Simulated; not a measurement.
Crystal: TaCo.

```xyz
2
Lattice="3.0684 0.0000 0.0000 0.0000 3.0684 0.0000 0.0000 0.0000 3.0684" Properties=species:S:1:pos:R:3 pbc="T T T"
Ta    0.0000    0.0000    0.0000
Co    1.5342    1.5342    1.5342
```

The cell comes from a database or a generator and needn't be the stable form of this composition.

```yaml
Program: an electronic-structure code
Task: relaxation of cell and atoms
Functional: PBEsol
Potentials_or_basis: built-in PAW
Cutoff: "420 eV (not typed: the program's choice for these potentials)"
k_mesh: 9 × 9 × 9
Occupations: fermi-dirac, width 0.05 eV
Spin: collinear spin, ferromagnetic start
Starting_moments: "[0.0, 2.0] μB"
```

At the start: volume 14.44 Å³/atom.

How do energy, volume and symmetry change on relaxing?

It ends after 5 steps and the volume is 14.02 Å³/atom (-2.9 %); space group Pm-3m (No. 221, to 0.05 Å); moment 1.57 μB per cell.

The path:
| step | energy change (eV) | largest force (eV/Å) | volume (Å³) |
| --- | --- | --- | --- |
| 1 | 0.0000 | 0.0000 | 28.89 |
| 2 | -0.0100 | 0.0000 | 27.49 |
| 3 | -0.0164 | 0.0000 | 28.02 |
| 4 | -0.0164 | 0.0000 | 28.05 |
| 5 | -0.0159 | 0.0000 | 28.05 |

Final structure:
```
CELL_PARAMETERS angstrom
3.03835 0.00000 0.00000
0.00000 3.03835 0.00000
0.00000 0.00000 3.03835
ATOMIC_POSITIONS crystal
Ta 0.00000 0.00000 0.00000
Co 0.50000 0.50000 0.50000
```

Caveat: the plane-wave basis is chosen anew once the cell has moved, so the energies of steps on either side of that aren't comparable; the PAW data sets come from PBE, with cores solved anew for the run's functional, which leaves a small shift of forces and pressure.

The PBEsol cell relaxation behind this (2 atoms in its input) took 32 s (wall time) on 2 threads of Intel Xeon at 2.5 GHz (Skylake/Cascade Lake), with a peak memory of 0.37 GiB. The command was `dft run input.yaml --threads 2 --pin off --max-ram 5632MiB --backend cpu --events-out ev --progress --plain --runs-dir out`. The host was shared, so the time is rough. The program was a development build.
